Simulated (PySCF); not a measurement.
# Si under changes of volume

One of the cells (20.165 Å³/atom); the others are scaled copies at fixed shape and fractional positions:

```xyz
2
Lattice="0.0000 2.7219 2.7219 2.7219 0.0000 2.7219 2.7219 2.7219 0.0000" Properties=species:S:1:pos:R:3 pbc="T T T"
Si    2.7219    2.7219    2.7219
Si    4.0828    4.0828    4.0828
```

```yaml
Program: PySCF 2.14.0
Functional: PBEsol
Potentials_or_basis: DZVP-MOLOPT-SR/GTH-PBE (potentials made for PBE)
k_mesh: 7 × 7 × 7
Occupations: fermi-dirac, width 0.05 eV
Spin: no spin polarisation
```

```csv
volume (Å³/atom),energy over the lowest point (meV/atom),gap on the mesh (eV)
18.955,27.14,0.39
19.358,?,?
19.761,3.60,0.47
20.165,0.00,0.51
20.568,1.15,0.54
20.971,6.58,0.58
21.375,15.87,0.61
```

**Question.** What does the run at 19.358 Å³/atom give?

**Answer.** Energy over the lowest point 12.46 meV/atom; gap on the mesh 0.43 eV.

Worked out: A Birch-Murnaghan fit of order 3 (a polynomial in V^(-2/3)) to the other rows has its minimum at 20.26 Å³/atom with B0 = V·E''(V) = 92 GPa and B' = 4.2. It gives 12.45 meV/atom at 19.358 Å³/atom, against the run's 12.46. A straight line through the other rows of the gap, of slope 1.83 eV per unit of ln V, gives 0.43 eV, against the run's 0.43.

Energies are extrapolated to zero smearing.

Caveats: the potentials were made for another functional, which shifts forces and pressure; an odd mesh through Γ misses points on the zone boundary, where band edges often lie; the basis of atomic orbitals isn't converged, which shifts pressures, moduli and gaps.

Time and hardware: 7 timed runs behind this (inputs of 2 atoms) needed 36 to 44 s of wall time each (median 37 s), on 4 threads of Arm Neoverse V1. The hosts were shared with other jobs.
